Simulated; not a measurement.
# CH₅GaSn: Born-Oppenheimer dynamics

What does CH₅GaSn do in its first 30 fs at constant energy, with the temperature set to 1500 K?

Method: BLYP/def2-SVP with D3(BJ) with three-body dispersion; program: unnamed code, Gaussian basis.

## 1. The relaxed structure

An earlier PBE0-D4 in a triple-zeta def2 set relaxation fixed the geometry. Sn takes the def2 core potential; no spin-orbit term is included.

8 atoms, charge 0, spin multiplicity 1.

Atoms are counted from 1 here; the program's logs count them from 0.

Bond lengths: C1–Ga2 2.030 Å, C1–Sn3 2.142 Å, C1–H4 1.098 Å, C1–H5 1.098 Å, Sn3–H6 1.713 Å, Sn3–H7 1.712 Å, Sn3–H8 1.711 Å. Angles: Ga2–C1–Sn3 116.1°, Ga2–C1–H4 109.5°, Ga2–C1–H5 109.9°, Sn3–C1–H4 106.8°, Sn3–C1–H5 106.8°, H4–C1–H5 107.4°, C1–Sn3–H6 109.8°, C1–Sn3–H7 109.8°, C1–Sn3–H8 112.2°, H6–Sn3–H7 108.1°, H6–Sn3–H8 108.3°, H7–Sn3–H8 108.6°.

Geometry (Å):

```xyz
8

C    -0.54124    0.62879   -0.72925
Ga    0.08875    2.55684   -0.64275
Sn    0.42755   -0.73835    0.60476
H    -1.61507    0.58361   -0.50481
H    -0.40198    0.23506   -1.74446
H     0.29722   -0.16795    2.21499
H     2.09094   -0.84869    0.21328
H    -0.25408   -2.30640    0.53245
```

## 2. Dynamics

Input file in.yaml:

```yaml
crystal:
  periodic: [false, false, false]
  atoms:
    - {symbol: C, position_ang: [-0.541236, 0.628786, -0.729254]}
    - {symbol: Ga, position_ang: [0.088754, 2.556837, -0.642752]}
    - {symbol: Sn, position_ang: [0.427553, -0.738345, 0.604757]}
    - {symbol: H, position_ang: [-1.615072, 0.583606, -0.504807]}
    - {symbol: H, position_ang: [-0.401983, 0.235059, -1.744459]}
    - {symbol: H, position_ang: [0.297222, -0.167952, 2.214987]}
    - {symbol: H, position_ang: [2.090940, -0.848695, 0.213280]}
    - {symbol: H, position_ang: [-0.254077, -2.306397, 0.532446]}
basis:
  gaussian: {orbitals: def2-SVP}
magnetization: {spin_polarized: true, initial_magnetization: 0}
hamiltonian: {xc: {name: BLYP}, dispersion: d3bjatm}
md: {timestep: 1 fs, n_steps: 30, ensemble: nve, temperature: 1500, initial_velocities: maxwell_boltzmann, seed: 492}
```

Launch:

```bash
> dft run in.yaml --threads 2 --pin off --events-out ev --progress --plain --max-ram 4352MiB
```

What it wrote:

```text
Functional definition: BLYP
  name "BLYP"
  cite "Becke, Phys. Rev. A 38, 3098 (1988) doi:10.1103/PhysRevA.38.3098"
  cite "Lee, Yang & Parr, Phys. Rev. B 37, 785 (1988) doi:10.1103/PhysRevB.37.785"
  parameter beta = 0.0042
  parameter a = 0.04918
  parameter b = 0.132
  parameter c = 0.2533
  parameter d = 0.349
  exchange = b88_x(beta = beta)
  correlation = lyp_c(a = a, b = b, c = c, d = d)
1094 factors; their error is unknown
mean field evaluation 1: about -59306.6448 eV, gradient 5.0e1 eV
mean field evaluation 2: about -59249.8890 eV, gradient 8.8e1 eV
mean field evaluation 4: about -59318.1227 eV, gradient 9.3e0 eV
mean field evaluation 8: about -59318.6393 eV, gradient 2.0e-1 eV
mean field evaluation 16: about -59318.6062 eV, gradient 7.2e-5 eV
mean field -59318.60621752 eV, -2179.9185708985 hartree, gradient 2.4e-5 eV, S^2 0.000000; 0 other end points of the search recorded, 0 dependent functions left out
the calculation of the forces begins
reference -59318.60657337 eV, -2179.9185839758 hartree; 32, 32 occupied and 65, 65 virtual orbitals, 1094 factors
md step     0: t =     0.00 fs  T =  1500.0 K  F+E_penalty+E_count = -59319.02595955 eV  E_kin = 1.163340 eV  conserved = -59317.86261956 eV  (29 SCF iters)
these checks for a lower state are left out or cut short: starts, cluster_reference, orbital_swaps, neighbouring_geometries, increment
1094 factors; their error is unknown
mean field -59318.42408143 eV, -2179.9118775207 hartree, gradient 2.2e-5 eV, S^2 0.000000; 0 other end points of the search recorded, 0 dependent functions left out
the calculation of the forces begins
reference -59318.42443753 eV, -2179.9118906070 hartree; 32, 32 occupied and 65, 65 virtual orbitals, 1094 factors
md step     1: t =     1.00 fs  T =  1280.2 K  F+E_penalty+E_count = -59318.84366533 eV  E_kin = 0.992857 eV  conserved = -59317.85080862 eV  (29 SCF iters, 3 dispersion substeps)
these checks for a lower state are left out or cut short: starts, cluster_reference, orbital_swaps, neighbouring_geometries, increment
1094 factors; their error is unknown
mean field evaluation 32: about -59318.1537 eV, gradient 2.1e-5 eV
mean field -59318.15369185 eV, -2179.9019408868 hartree, gradient 2.1e-5 eV, S^2 0.000000; 0 other end points of the search recorded, 0 dependent functions left out
the calculation of the forces begins
reference -59318.15404927 eV, -2179.9019540216 hartree; 32, 32 occupied and 65, 65 virtual orbitals, 1094 factors
md step     2: t =     2.00 fs  T =   974.3 K  F+E_penalty+E_count = -59318.57285493 eV  E_kin = 0.755659 eV  conserved = -59317.81719563 eV  (30 SCF iters, 3 dispersion substeps)
[... from here on, the SCF cycles and remarks between the steps are left out ...]
md step     3: t =     3.00 fs  T =  1018.0 K  F+E_penalty+E_count = -59318.63095184 eV  E_kin = 0.789508 eV  conserved = -59317.84144360 eV  (30 SCF iters, 3 dispersion substeps)
md step     4: t =     4.00 fs  T =  1131.2 K  F+E_penalty+E_count = -59318.73396098 eV  E_kin = 0.877332 eV  conserved = -59317.85662894 eV  (31 SCF iters, 3 dispersion substeps)
md step     5: t =     5.00 fs  T =   994.2 K  F+E_penalty+E_count = -59318.61621700 eV  E_kin = 0.771090 eV  conserved = -59317.84512721 eV  (31 SCF iters, 3 dispersion substeps)
md step     6: t =     6.00 fs  T =   720.6 K  F+E_penalty+E_count = -59318.39386515 eV  E_kin = 0.558882 eV  conserved = -59317.83498311 eV  (30 SCF iters, 3 dispersion substeps)
md step     7: t =     7.00 fs  T =   496.9 K  F+E_penalty+E_count = -59318.21542624 eV  E_kin = 0.385381 eV  conserved = -59317.83004490 eV  (29 SCF iters, 3 dispersion substeps)
md step     8: t =     8.00 fs  T =   428.1 K  F+E_penalty+E_count = -59318.16026735 eV  E_kin = 0.331991 eV  conserved = -59317.82827660 eV  (29 SCF iters, 3 dispersion substeps)
md step     9: t =     9.00 fs  T =   546.4 K  F+E_penalty+E_count = -59318.25446270 eV  E_kin = 0.423777 eV  conserved = -59317.83068589 eV  (30 SCF iters, 3 dispersion substeps)
md step    10: t =    10.00 fs  T =   799.4 K  F+E_penalty+E_count = -59318.45895615 eV  E_kin = 0.620012 eV  conserved = -59317.83894375 eV  (30 SCF iters, 3 dispersion substeps)
md step    11: t =    11.00 fs  T =  1022.6 K  F+E_penalty+E_count = -59318.64604138 eV  E_kin = 0.793087 eV  conserved = -59317.85295469 eV  (30 SCF iters, 3 dispersion substeps)
md step    12: t =    12.00 fs  T =   977.8 K  F+E_penalty+E_count = -59318.62003030 eV  E_kin = 0.758329 eV  conserved = -59317.86170151 eV  (30 SCF iters, 3 dispersion substeps)
md step    13: t =    13.00 fs  T =   635.0 K  F+E_penalty+E_count = -59318.32640313 eV  E_kin = 0.492468 eV  conserved = -59317.83393562 eV  (30 SCF iters, 3 dispersion substeps)
md step    14: t =    14.00 fs  T =   477.6 K  F+E_penalty+E_count = -59318.18816976 eV  E_kin = 0.370372 eV  conserved = -59317.81779771 eV  (29 SCF iters, 3 dispersion substeps)
md step    15: t =    15.00 fs  T =   712.9 K  F+E_penalty+E_count = -59318.40451946 eV  E_kin = 0.552901 eV  conserved = -59317.85161882 eV  (30 SCF iters, 3 dispersion substeps)
md step    16: t =    16.00 fs  T =   881.5 K  F+E_penalty+E_count = -59318.53743901 eV  E_kin = 0.683628 eV  conserved = -59317.85381067 eV  (30 SCF iters, 3 dispersion substeps)
md step    17: t =    17.00 fs  T =   813.9 K  F+E_penalty+E_count = -59318.47325822 eV  E_kin = 0.631199 eV  conserved = -59317.84205889 eV  (30 SCF iters, 3 dispersion substeps)
md step    18: t =    18.00 fs  T =   665.0 K  F+E_penalty+E_count = -59318.35130613 eV  E_kin = 0.515766 eV  conserved = -59317.83554043 eV  (30 SCF iters, 3 dispersion substeps)
md step    19: t =    19.00 fs  T =   562.2 K  F+E_penalty+E_count = -59318.26934419 eV  E_kin = 0.436022 eV  conserved = -59317.83332191 eV  (31 SCF iters, 3 dispersion substeps)
md step    20: t =    20.00 fs  T =   550.4 K  F+E_penalty+E_count = -59318.26015145 eV  E_kin = 0.426867 eV  conserved = -59317.83328433 eV  (29 SCF iters, 3 dispersion substeps)
md step    21: t =    21.00 fs  T =   628.5 K  F+E_penalty+E_count = -59318.32185220 eV  E_kin = 0.487426 eV  conserved = -59317.83442606 eV  (30 SCF iters, 3 dispersion substeps)
md step    22: t =    22.00 fs  T =   770.9 K  F+E_penalty+E_count = -59318.43535519 eV  E_kin = 0.597905 eV  conserved = -59317.83745052 eV  (30 SCF iters, 3 dispersion substeps)
md step    23: t =    23.00 fs  T =   908.8 K  F+E_penalty+E_count = -59318.55026413 eV  E_kin = 0.704865 eV  conserved = -59317.84539940 eV  (30 SCF iters, 3 dispersion substeps)
md step    24: t =    24.00 fs  T =   895.3 K  F+E_penalty+E_count = -59318.55047999 eV  E_kin = 0.694350 eV  conserved = -59317.85612979 eV  (29 SCF iters, 3 dispersion substeps)
md step    25: t =    25.00 fs  T =   622.8 K  F+E_penalty+E_count = -59318.32721394 eV  E_kin = 0.482982 eV  conserved = -59317.84423181 eV  (30 SCF iters, 3 dispersion substeps)
md step    26: t =    26.00 fs  T =   392.9 K  F+E_penalty+E_count = -59318.11849943 eV  E_kin = 0.304755 eV  conserved = -59317.81374437 eV  (29 SCF iters, 3 dispersion substeps)
md step    27: t =    27.00 fs  T =   597.8 K  F+E_penalty+E_count = -59318.30406760 eV  E_kin = 0.463626 eV  conserved = -59317.84044151 eV  (31 SCF iters, 3 dispersion substeps)
md step    28: t =    28.00 fs  T =   899.0 K  F+E_penalty+E_count = -59318.55539511 eV  E_kin = 0.697249 eV  conserved = -59317.85814636 eV  (30 SCF iters, 3 dispersion substeps)
md step    29: t =    29.00 fs  T =   927.0 K  F+E_penalty+E_count = -59318.56591296 eV  E_kin = 0.718963 eV  conserved = -59317.84694971 eV  (30 SCF iters, 3 dispersion substeps)
these checks for a lower state are left out or cut short: starts, cluster_reference, orbital_swaps, neighbouring_geometries, increment
1094 factors; their error is unknown
mean field -59318.02710072 eV, -2179.8972887487 hartree, gradient 2.2e-5 eV, S^2 0.000000; 0 other end points of the search recorded, 0 dependent functions left out
the calculation of the forces begins
reference -59318.02746252 eV, -2179.8973020445 hartree; 32, 32 occupied and 65, 65 virtual orbitals, 1094 factors
1094 factors; their error is unknown
mean field evaluation 256: about -59318.0608 eV, gradient 2.7e-1 eV
mean field -59318.02710072 eV, -2179.8972887487 hartree, gradient 2.2e-5 eV, S^2 0.000000; 1 other end points of the search recorded, 0 dependent functions left out
the calculation of the forces begins
reference -59318.02746252 eV, -2179.8973020445 hartree; 32, 32 occupied and 65, 65 virtual orbitals, 1094 factors
md step    30: t =    30.00 fs  T =   782.0 K  F+E_penalty+E_count = -59318.44302816 eV  E_kin = 0.606467 eV  conserved = -59317.83656130 eV  (30 SCF iters, 3 dispersion substeps)
Total energy: -59318.44338995 eV, -2179.9125870958 hartree
Atom 0 at    -0.747321     0.651745    -0.773851 Å, force     3.662231    -1.256290    -0.909822 eV/Å
Atom 1 at     0.105295     2.592980    -0.658687 Å, force    -0.239816    -0.412821    -0.029249 eV/Å
Atom 2 at     0.431660    -0.757661     0.622537 Å, force     0.383468     0.002341    -0.279507 eV/Å
Atom 3 at    -1.792950     0.430771    -0.856482 Å, force    -1.200932    -0.416965    -0.106122 eV/Å
Atom 4 at    -0.083201     0.030330    -1.629762 Å, force    -1.833856     1.591085     1.143130 eV/Å
Atom 5 at     0.514997    -0.657676     2.362099 Å, force    -0.194862     0.167276     0.019178 eV/Å
Atom 6 at     2.100008    -0.297842     0.074696 Å, force    -0.580888    -0.250137     0.202230 eV/Å
Atom 7 at     0.205959    -2.508796     0.300582 Å, force     0.004656     0.575511    -0.039839 eV/Å
Dipole moment:    -0.221997     0.166513    -0.120332 e Å
```

Wall time 2.3 min (2 threads of Arm Neoverse N1, shared host).

## 3. The trajectory

One row in 2; energies are counted from the first frame:

```
time (fs)  T (K)  potential (meV)  conserved (meV)  C1–H5 (Å)
      0.0   1500              0.0             0.00      1.098
      2.0    974            453.1            45.42      0.976
      4.0   1131            292.0             5.99      1.086
      6.0    721            632.1            27.64      1.251
      8.0    428            865.7            34.34      1.311
     10.0    799            567.0            23.68      1.234
     12.0    978            405.9             0.92      1.062
     14.0    478            837.8            44.82      0.976
     16.0    881            488.5             8.81      1.120
     18.0    665            674.7            27.08      1.283
     20.0    550            765.8            29.34      1.338
     22.0    771            590.6            25.17      1.268
     24.0    895            475.5             6.49      1.099
     26.0    393            907.5            48.88      0.975
     28.0    899            470.6             4.47      1.083
     30.0    782            582.9            26.06      1.249
```

Positions (Å) and forces (eV/Å) at 30.0 fs:

```xyz
8

C    -0.747    0.652   -0.774    3.662   -1.256   -0.910
Ga    0.105    2.593   -0.659   -0.240   -0.413   -0.029
Sn    0.432   -0.758    0.623    0.383    0.002   -0.280
H    -1.793    0.431   -0.856   -1.201   -0.417   -0.106
H    -0.083    0.030   -1.630   -1.834    1.591    1.143
H     0.515   -0.658    2.362   -0.195    0.167    0.019
H     2.100   -0.298    0.075   -0.581   -0.250    0.202
H     0.206   -2.509    0.301    0.005    0.576   -0.040
```

## 4. Summary of results

| quantity | value |
| --- | --- |
| length | 30 steps of 1.0 fs |
| temperature, first and last frame | 1500, 782 K |
| temperature, second half | mean 726 K, from 393 to 927 K |
| swing of the potential | 907 meV |
| largest change of the conserved energy | 48.88 meV |
| range of C1–H5 | 0.975 to 1.338 Å |

From 1500 K at the start the temperature swings between 393 and 1500 K: with 8 atoms it has no steady value yet; starting near a minimum, about half of the kinetic energy flows into the potential. The conserved energy moves by 48.88 meV, 5.4 % of the potential's swing. C1–H5 swings most, by 0.36 Å; no bond breaks. A run of 30 fs gives no averages.
